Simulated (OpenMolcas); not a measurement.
# W³⁺ among point charges: CASSCF and CASPT2 levels and susceptibility, part 2 of 2

How does a field of 5 point charges split the states of W³⁺, and what χT follows?

OpenMolcas 26.06; ANO-RCC-VDZP, DKH2, active space 3 electrons in 5 orbitals (5d), orbitals: per spin and parity. Surroundings: 5 point charges of -1.5 e arranged as a square pyramid (C4v), 1.96 Å from the ion, with the axial distance 2.234 Å. Earlier steps stand in the parts before.

## Step 6: CASPT2: IPEA 0.25, imaginary shift 0.1 (closed shells correlated: 4f 5s 5p)

The input, a.inp:

```
>>> COPY JOB001 $Project.JobIph
&CASPT2
Multistate=10 1 2 3 4 5 6 7 8 9 10
NoMult
Frozen=23
IPEA=0.25
Imaginary=0.1
MaxIter=60
WThr=0.0 0.3 0.05
PrWF=0.5
NoMix
>>> COPY JOB002 $Project.JobIph
&CASPT2
Multistate=40 1 2 3 4 5 6 7 8 9 10 11 12 13 14 15 16 17 18 19 20 21 22
23 24 25 26 27 28 29 30 31 32 33 34 35 36 37 38 39 40
NoMult
Frozen=23
IPEA=0.25
Imaginary=0.1
MaxIter=60
WThr=0.0 0.3 0.05
PrWF=0.5
NoMix
```

What it wrote (excerpt; [...] marks lines left out):

```text
[...]
      Active orbitals                            5
[...]
      E2 (Variational):          -0.7761803735
      Total energy:          -16132.5483678590
[...]
::    CASPT2 Root  1     Total energy: -16132.54836786
::    CASPT2 Root  2     Total energy: -16132.51968932
[...]
::    CASPT2 Root 27     Total energy: -16132.33556950
::    CASPT2 Root 28     Total energy: -16132.33556948
::    CASPT2 Root 29     Total energy: -16132.32929983
::    CASPT2 Root 30     Total energy: -16132.32660747
```

This run took 17 s in all on 1 thread of Arm Neoverse V2, shared host.

SS-CASPT2: lowest energy less the reference's lowest, -0.7762 hartree; reference weights 0.897 to 0.923.

States without spin-orbit coupling:

```
  state  degeneracy  E (cm-1)  free-ion L (%)
quartet           1         0          P (56)
quartet           2      6294          F (90)
doublet           1     10712          F (51)
doublet           1     11236          G (70)
doublet           2     12134          G (47)
doublet           2     12447          D (44)
doublet           1     12554          F (47)
doublet           1     14350          F (50)
doublet           1     17446          G (64)
quartet           1     17885         F (100)
doublet           2     18918          H (28)
quartet           2     20575          F (84)
doublet           2     21817          G (28)
doublet           1     26982          F (73)
doublet           1     27017          G (65)
doublet           1     29045          P (46)
doublet           2     30284          D (32)
doublet           1     30773          D (47)
quartet           1     33009         F (100)
quartet           1     33655          F (56)
doublet           2     33716          H (37)
doublet           1     34702          H (65)
doublet           1     36683          P (43)
doublet           1     37774          D (65)
```

With spin-orbit coupling:

```json
{"E (cm-1)": "0", "Degeneracy": "2", "2S+1": "4", "g": "0.09 0.09 5.51"}
{"E (cm-1)": "120", "Degeneracy": "2", "2S+1": "4", "g": "1.89 3.00 3.00"}
{"E (cm-1)": "3180", "Degeneracy": "2", "2S+1": "4", "g": "0.82 1.03 1.03"}
{"E (cm-1)": "5850", "Degeneracy": "2", "2S+1": "4", "g": "1.19 1.19 1.99"}
{"E (cm-1)": "7530", "Degeneracy": "2", "2S+1": "4", "g": "0.10 0.10 3.35"}
{"E (cm-1)": "8660", "Degeneracy": "2", "2S+1": "4", "g": "0.73 0.73 6.58"}
{"E (cm-1)": "10390", "Degeneracy": "2", "2S+1": "2", "g": "0.19 2.24 2.24"}
{"E (cm-1)": "10520", "Degeneracy": "2", "2S+1": "2", "g": "0.13 1.06 1.06"}
{"E (cm-1)": "11680", "Degeneracy": "2", "2S+1": "2", "g": "0.90 1.71 1.71"}
{"E (cm-1)": "12790", "Degeneracy": "2", "2S+1": "2", "g": "0.42 0.42 3.16"}
{"E (cm-1)": "13470", "Degeneracy": "2", "2S+1": "2", "g": "1.42 1.42 2.00"}
{"E (cm-1)": "14110", "Degeneracy": "2", "2S+1": "2", "g": "0.24 0.68 0.68"}
{"E (cm-1)": "14330", "Degeneracy": "2", "2S+1": "2", "g": "0.52 4.24 4.24"}
{"E (cm-1)": "16410", "Degeneracy": "2", "2S+1": "2", "g": "0.70 3.12 3.12"}
{"E (cm-1)": "17290", "Degeneracy": "2", "2S+1": "2", "g": "0.81 1.66 1.66"}
{"E (cm-1)": "18760", "Degeneracy": "2", "2S+1": "2", "g": "0.76 1.61 1.61"}
{"E (cm-1)": "19100", "Degeneracy": "2", "2S+1": "2", "g": "0.02 1.56 1.56"}
{"E (cm-1)": "19500", "Degeneracy": "2", "2S+1": "4", "g": "0.88 2.05 2.05"}
{"E (cm-1)": "21100", "Degeneracy": "2", "2S+1": "2", "g": "0.64 0.64 3.05"}
{"E (cm-1)": "21860", "Degeneracy": "2", "2S+1": "4", "g": "0.99 0.99 5.09"}
{"E (cm-1)": "22660", "Degeneracy": "2", "2S+1": "2", "g": "0.61 0.61 1.93"}
{"E (cm-1)": "22870", "Degeneracy": "2", "2S+1": "4", "g": "0.82 0.82 7.43"}
{"E (cm-1)": "23160", "Degeneracy": "2", "2S+1": "4", "g": "0.90 0.90 2.74"}
{"E (cm-1)": "23590", "Degeneracy": "2", "2S+1": "2", "g": "0.73 0.74 0.74"}
```

Powder χT (cm³ K/mol): 0.96 at 2 K, 0.97 at 5 K, 1.00 at 10 K, 1.04 at 20 K, 1.16 at 50 K, 1.23 at 100 K, 1.24 at 150 K, 1.25 at 200 K, 1.25 at 250 K, 1.25 at 300 K.

## Step 7: The methods side by side

A. CASSCF
B. SS-CASPT2, IPEA 0.25, imaginary shift 0.1 (closed shells correlated: 4f 5s 5p)

```
method  ground state  first state of that spin (cm-1)  first gap with spin-orbit (cm-1)  χT at 300 K
     A       quartet                     quartet 5988                               1.6         1.24
     B       quartet                     quartet 6294                             115.2         1.25
```

## Step 8: Summary of results

What follows sums up all 2 parts.

```
                                            quantity                                                                           value
                                              method  SS-CASPT2, IPEA 0.25, imaginary shift 0.1 (closed shells correlated: 4f 5s 5p)
                              spin-free ground state                                             quartet, 1-fold in its orbital part
first state of the same spin within the active space                                                            quartet at 6290 cm⁻¹
                                        lowest level                                                    2-fold, g = 0.09, 0.09, 5.51
                                          next level                                                                      115.2 cm⁻¹
                                         χT at 300 K                                                                  1.25 cm³ K/mol
                           effective moment at 300 K                                                                         3.16 μB
```

Cost by method:

```
                                                 method  time of its own steps  time with the reference
                                              A. CASSCF                   12 s                     12 s
B. SS-CASPT2, IPEA 0.25, imaginary shift 0.1, +4f 5s 5p                   17 s                     30 s
```

Times are of one thread on a shared host.

In words: The spin-free ground state (quartet) comes to 56 % from free-ion P terms and keeps the highest spin of the shell. χT at 300 K is 1.25, against 1.88 cm³ K/mol for the spin alone, so spin-orbit coupling lowers it. The field of point charges can differ much from that of real complexes. This is an electrostatic model: the charges have no orbitals.
